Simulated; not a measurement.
# InSb: energy over two strains, part 2 of 2

How does the energy of InSb (Pmm2, No. 25; 2 atoms in the cell) change over two coordinates at once? A grid of runs gives the map.

DFT PBE, scalar-relativistic, plane waves, PAW. The steps go on from the part before.

## 7. The run at (0.0 %, 7.3 %)

Input file input.yaml:

```yaml
crystal:
  lattice:
    - [3.3174589262, 0.0, 0.0]
    - [0.0, 6.6906773516, 0.0]
    - [0.0, 0.0, 3.0908537438]
  atoms:
    - { symbol: In, position: [0.0, 0.0, 0.1241832772] }
    - { symbol: Sb, position: [0.0, 0.5, 0.1258167228] }
basis:
  ecutwfc: 420
kpoints:
  mp_grid: { grid: [14, 8, 14] }
hamiltonian:
  xc: pbe
  pseudopotentials: { kind: paw, paw: { folder: soft_1 } }
scf:
  occupations: { method: gaussian, width: 0.15 }
output:
  forces: true
  stress: true
  eigenvalues: true
  write_density: true
  write_potential: true
  elf: true
  volumetric_format: npy
```

Launch:

```sh
$ dft run input.yaml --threads 2 --pin off --max-ram 4096MiB --backend cpu --events-out ev --progress --plain --runs-dir out
```

The program printed:

```text
Warning: RAYON_NUM_THREADS=2 ignored (pool sized by the plan → 2); use --threads N
Engine: dft, aarch64-unknown-linux-gnu
Pseudopotentials: kind: paw
Pseudopotential: In, paw, valence charge 13, recommended cutoff 420 eV (normal), <dir>
Pseudopotential: Sb, paw, valence charge 15, recommended cutoff 420 eV (normal), <dir>
Functional definition: PBE
  parameter kappa = 0.804
  parameter beta = 0.06672455060314922
  exchange = pbe_x(kappa = kappa, mu = beta*pi^2/3)
  correlation = pbe_c(beta = beta)
Crystal: 2 atoms, lattice volume = 68.605 Å³
Basis set: ecut = 420 eV, 1355 PW (Γ), exchange–correlation on 48×90×48 points (8 copies of the dense FFT grid, shifted against one another)
Bands: 18, of which v1, the nominal top of the filled ones, is band 14 counted from 1 (13 counted from 0)
Symmetry: 4 space group operations
Space group: Pmm2 (ITA 25), of the structure as read, at distance tolerance 4.1e-5 Å
k-points: 320 of 1568 (time reversal used)
Non-local potential: In, projectors of the file, l = 0: 2, l = 1: 2, l = 2: 2, l = 3: 1
Non-local potential: Sb, projectors of the file, l = 0: 2, l = 1: 2, l = 2: 2, l = 3: 1
PAW form: soft (Blöchl's): semilocal exchange-correlation on the pseudo side does not see the compensation charge
PAW one-centre angular grid: In, 590 points (default); XC on 64 Gauss nodes
PAW one-centre angular grid: Sb, 590 points (default); XC on 64 Gauss nodes
Initial density: superposition of atomic densities (chi_scale 0.1, normalization cell, long waves kept (reshape's long-wave potential 0.09 eV rms))
Initial wavefunctions: pseudopotential atomic-orbital guess
Functional: x = pbe(κ = 0.804, μ = 0.2195149727645171), c = pbe(β = 0.06672455060314922)
SCF iter   1: F=—  HF=-12082.481957 eV  |F-HF|=—  |Δ(HF+E_count)|=         —  Δρ=2.01e-2  dr2=1.55e0  ethr=3.10e-3  ⟨swp⟩=5.7  Hψ=28905  notcnv=0
preconditioner: auto → Kerker (q_TF=auto, 2.350 Å⁻¹)  [metal: Δε(μ)=0.007 eV  Ē_g=13.608 eV  σ=0.150 eV  W_gap=0.03  n_scr=16 (ndim 8)  ℏωp=19.0 eV  f_vac=0.000  D(μ)=1.21/eV (n_scr^D=2)]
SCF iter   2: F=—  HF=-12082.300394 eV  |F-HF|=—  |Δ(HF+E_count)|=   1.82e-1  Δρ=1.18e-2  dr2=5.80e-1  ethr=3.10e-3  ⟨swp⟩=1.9  Hψ=8902  notcnv=0  defer=13
SCF iter   3: F=—  HF=-12082.200669 eV  |F-HF|=—  |Δ(HF+E_count)|=   9.97e-2  Δρ=1.89e-3  dr2=6.77e-3  ethr=2.07e-3  ⟨swp⟩=2.3  Hψ=7326  notcnv=0  defer=20
SCF iter   4: F=—  HF=-12082.201514 eV  |F-HF|=—  |Δ(HF+E_count)|=   8.45e-4  Δρ=1.01e-3  dr2=1.25e-3  ethr=2.42e-5  ⟨swp⟩=2.6  Hψ=11148  notcnv=0  defer=35
SCF iter   5: F=—  HF=-12082.201656 eV  |F-HF|=—  |Δ(HF+E_count)|=   1.42e-4  Δρ=3.77e-4  dr2=2.26e-4  ethr=4.45e-6  ⟨swp⟩=2.4  Hψ=8529  notcnv=0  defer=35
SCF iter   6: F=—  HF=-12082.201685 eV  |F-HF|=—  |Δ(HF+E_count)|=   2.91e-5  Δρ=8.48e-5  dr2=1.32e-5  ethr=8.09e-7  ⟨swp⟩=2.3  Hψ=7900  notcnv=0  defer=35
SCF iter   7: F=—  HF=-12082.201691 eV  |F-HF|=—  |Δ(HF+E_count)|=   6.37e-6  Δρ=2.21e-5  dr2=5.24e-7  ethr=4.70e-8  ⟨swp⟩=2.1  Hψ=6805  notcnv=0  defer=35
SCF iter   8: F=-12082.201692 eV  HF=-12082.201692 eV  |F-HF|=6.54e-9  |Δ(HF+E_count)|=   2.29e-7  Δρ=5.45e-6  dr2=2.64e-8  ethr=3.57e-10  ⟨swp⟩=11.7  Hψ=46883  notcnv=0
SCF 1 converged in 8 iterations: F = -12082.201692 eV  dr2 = 2.64e-8
  Residual-converged pass: ⟨swp⟩=1.0  Hψ=7044  notcnv=0  max |occ|·‖R‖ = 7.1e-9 eV (tolerance 1.0e-8 eV)  dr2=2.64e-8  dr2_onsite=5.11e-9  max |Δocc| = 5.2e-10
SCF converged after 8 iterations
Free energy (F): -12082.201692 eV
Harris-Foulkes:  -12082.201692 eV  (|F-HF|=6.54e-9)
Internal energy: -12082.188563 eV  (E = F + TS)
E sigma→0 (E₀):  -12082.195127 eV
Entropy (-TS):   -0.013129 eV (-6.564 meV/atom)
Fermi energy:    7.473715 eV
--- Per-component energies (eV) ---
  E_band       = -257.592532
  E_kinetic    = 375.258027
  E_local      = -2899.155860  (includes V_loc(G=0)·N_el)
  E_nonlocal   = 715.561838
  E_hartree    = 1178.815321
  E_xc         = -240.626219
  E_vxc        = -178.268433  (∫ρ·V_xc dr)
  E_paw        = -8749.383169  (= ΣΔE_a)
  E_vpaw       = -628.619291  (= ΣTr[D̂ρ^β])
  E_aug_tail   = 0.000277  (compensation charges beyond the density's cutoff)
  E_ewald      = -2462.658779
  E_smearing   = -0.013129  (= −TS)
  E_closure    = 0.000000  (closes the sum)
  Σ components = -12082.201692   (vs F -12082.201692, Δ=0.00e0)
--- Forces (eV/Å), atoms counted from 1 ---
  atom   1  In     0.00000000    -0.00000000     0.00072935
  atom   2  Sb    -0.00000000     0.00000000    -0.00072941
  max |Σ_I F_I| component: 6.87e-8 eV/Å
--- Stress (GPa, compression-positive) ---
       -4.927897       0.000000       0.000000
        0.000000      -4.648741      -0.000000
        0.000000      -0.000000      -2.068444
  P = ⅓ Tr σ = -3.8817 GPa (-38.817 kbar)
--- Band table (eV; the first three rows and the last of 320) ---
  k-point 0: bands = ["-21.5163", "-21.3878", "-21.3766", "-21.3529", "-21.3516", "-7.3279", "-7.1036", "-6.9045", "-6.8443", "-6.8123", "-3.2876", "0.8926", "3.7187", "10.4345", "11.4913", "12.2615", "14.4318", "14.7170"]
  k-point 1: bands = ["-21.5089", "-21.3868", "-21.3790", "-21.3541", "-21.3527", "-7.3051", "-7.0987", "-6.9035", "-6.8555", "-6.8216", "-3.2114", "0.9720", "3.7974", "10.5096", "11.3242", "11.5749", "14.5292", "14.8181"]
  k-point 2: bands = ["-21.4885", "-21.3856", "-21.3834", "-21.3613", "-21.3521", "-7.2452", "-7.0809", "-6.9006", "-6.8867", "-6.8478", "-2.9840", "1.2120", "4.0292", "9.5987", "10.7296", "11.8189", "13.5933", "14.8157"]
  k-point 319: bands = ["-21.4504", "-21.4002", "-21.3712", "-21.3317", "-21.3163", "-7.1461", "-7.0453", "-6.9951", "-6.8674", "-6.6564", "1.2477", "4.7694", "5.7002", "5.9670", "7.6277", "8.2974", "10.7886", "10.9786"]
```

It took 27 s on 2 threads of Arm Neoverse V1, shared host; peak memory 0.63 GiB.

Density in a lattice plane of the grid's cell (edges 6.69 and 3.09 Å, at 0.000 of the third edge), which holds In and Sb.

Values in e/Å³, 6 rows by 12 columns:
```
 0.90  0.41  0.13  0.08  0.17  0.45  0.87  0.45  0.17  0.08  0.13  0.41
 0.20  0.15  0.07  0.05  0.09  0.19  0.26  0.19  0.09  0.05  0.07  0.15
 0.31  0.20  0.09  0.06  0.11  0.26  0.37  0.26  0.11  0.06  0.09  0.20
 3.07  1.07  0.19  0.11  0.25  1.05  3.30  1.05  0.25  0.11  0.19  1.07
 9.86  3.88  0.33  0.16  0.40  4.30 14.35  4.30  0.40  0.16  0.33  3.88
 6.77  2.61  0.27  0.14  0.33  2.56  8.76  2.56  0.33  0.14  0.27  2.61
```
Columns run along the first of these edges and rows up along the second, over one cell in 12 and 6 even steps from the bottom left corner. Atoms in the plane (fractional): In at (0.00, 0.12), Sb at (0.50, 0.13).

ELF in the same plane.

Ten even steps from '0' (0.01) to '9' (0.61):
```
334444588764446788544443
444443357877677875334444
555432124678887642123455
665431124678887642113456
444432236787778763223444
444443468876567886434444
124444699753235799644442
002444798630003689744420
001444798620102689744410
003444698641014689644430
```
Columns run along the first of these edges and rows up along the second, over one cell in 24 and 10 even steps from the bottom left corner. Atoms in the plane (fractional): In at (0.00, 0.12), Sb at (0.50, 0.13).

Both are smooth fields of the valence electrons: close to the nuclei they are not physical.

Maxima of ELF outside the ion cores: 0.62 beside Sb, off the lines to its neighbours, 1.4 Å from Sb; 0.52 on the Sb–Sb line, 1.5 Å from Sb.

That is 78 meV/atom from the zero.

## 8. The run at (0.0 %, −7.3 %)

input.yaml, as its differences from that of step 7:

```diff
@@ -2,4 +2,4 @@
   lattice:
-    - [3.3174589262, 0.0, 0.0]
-    - [0.0, 6.6906773516, 0.0]
+    - [2.8643335386, 0.0, 0.0]
+    - [0.0, 5.7768104926, 0.0]
     - [0.0, 0.0, 3.0908537438]
@@ -21,5 +21 @@
   eigenvalues: true
-  write_density: true
-  write_potential: true
-  elf: true
-  volumetric_format: npy
```

Launch:

```sh
$ dft run input.yaml --threads 2 --pin off --max-ram 4096MiB --backend cpu --events-out ev --progress --plain --runs-dir out
```

The program printed, shortened:

```text
[...]
SCF converged after 8 iterations
Free energy (F): -12082.078263 eV
[...]
E sigma→0 (E₀):  -12082.073631 eV
Entropy (-TS):   -0.009264 eV (-4.632 meV/atom)
Fermi energy:    11.620358 eV
[...]
--- Forces (eV/Å), atoms counted from 1 ---
  atom   1  In     0.00000000    -0.00000000    -0.00173611
  atom   2  Sb     0.00000000     0.00000000     0.00173605
[...]
--- Stress (GPa, compression-positive) ---
       13.054318      -0.000000       0.000000
       -0.000000      13.427375       0.000000
        0.000000       0.000000       3.530456
  P = ⅓ Tr σ = 10.0040 GPa (100.040 kbar)
--- Band table (eV; the first three rows and the last of 320) ---
  k-point 0: bands = ["-17.8434", "-17.6467", "-17.5458", "-17.5370", "-17.5348", "-3.6440", "-3.3901", "-2.9210", "-2.8195", "-2.7221", "-0.9033", "4.6073", "6.1694", "14.7741", "17.2307", "18.0692", "19.0508", "19.9828"]
[...]
```

It took 14 s on 2 threads of Arm Neoverse V1, shared host; peak memory 0.55 GiB.

Energy on the map's scale: 140 meV/atom.

## 9. Energy over the grid

28 points were computed, 21 more follow by symmetry. Energies in meV/atom, from the relaxed crystal:

| equal normal strain along x and y (%) ↓, engineering shear strain xy (%) → | −22.0 | −14.7 | −7.3 | 0.0 | 7.3 | 14.7 | 22.0 |
| --- | --- | --- | --- | --- | --- | --- | --- |
| 11.0 | 164 | 162 | 159 | 157 | 159 | 162 | 164 |
| 7.3 | 88 | 84 | 80 | 78 | 80 | 84 | 88 |
| 3.7 | 37 | 30 | 24 | 22 | 24 | 30 | 37 |
| 0.0 | 21 | 13 | 4 | 0 | 4 | 13 | 21 |
| −3.7 | 60 | 48 | 35 | 29 | 35 | 48 | 60 |
| −7.3 | 188 | 168 | 148 | 140 | 148 | 168 | 188 |
| −11.0 | 456 | 426 | 396 | 384 | 396 | 426 | 456 |

On the same grid, pressure (GPa):

```csv
"equal normal strain along x and y (%) ↓, engineering shear strain xy (%) →",−22.0,−14.7,−7.3,0.0,7.3,14.7,22.0
11.0,−4.6,−4.6,−4.6,−4.6,−4.6,−4.6,−4.6
7.3,−3.8,−3.8,−3.9,−3.9,−3.9,−3.8,−3.8
3.7,−2.3,−2.4,−2.4,−2.5,−2.4,−2.4,−2.3
0.0,0.3,0.1,0.0,0.0,0.0,0.1,0.3
−3.7,4.4,4.1,3.9,3.9,3.9,4.1,4.4
−7.3,10.9,10.4,10.1,10.0,10.1,10.4,10.9
−11.0,21.1,20.4,19.9,19.7,19.9,20.4,21.1
```

## 10. What came out

The summary covers parts 1 to 2.

| quantity | value |
| --- | --- |
| lowest point | (0.0 %, 0.0 %), 0 meV/atom |
| highest computed point | (−22.0 %, −11.0 %), 456 meV/atom above the lowest |
| pressure (GPa) | −4.6 at (0.0 %, 11.0 %) to 21.1 at (−22.0 %, −11.0 %); 0.0 at the lowest point |
| time for all points | 11 min on 2 threads, shared host |

**Reading.** The lowest computed point is at (0.0 %, 0.0 %), which is the relaxed crystal itself. No other kind of well shows on this grid. The highest computed point, (−22.0 %, −11.0 %), lies 456 meV/atom above the lowest. Round the minimum the two coordinates are nearly uncoupled. The curvatures of the interpolated surface at the minimum, over the volume, give stiffnesses of about 9.2 and 200 GPa for the two patterns (per unit amplitude as drawn, so not the usual moduli), with the ions clamped; on a grid this wide they are rough. Spin-orbit coupling is left out for Sb.
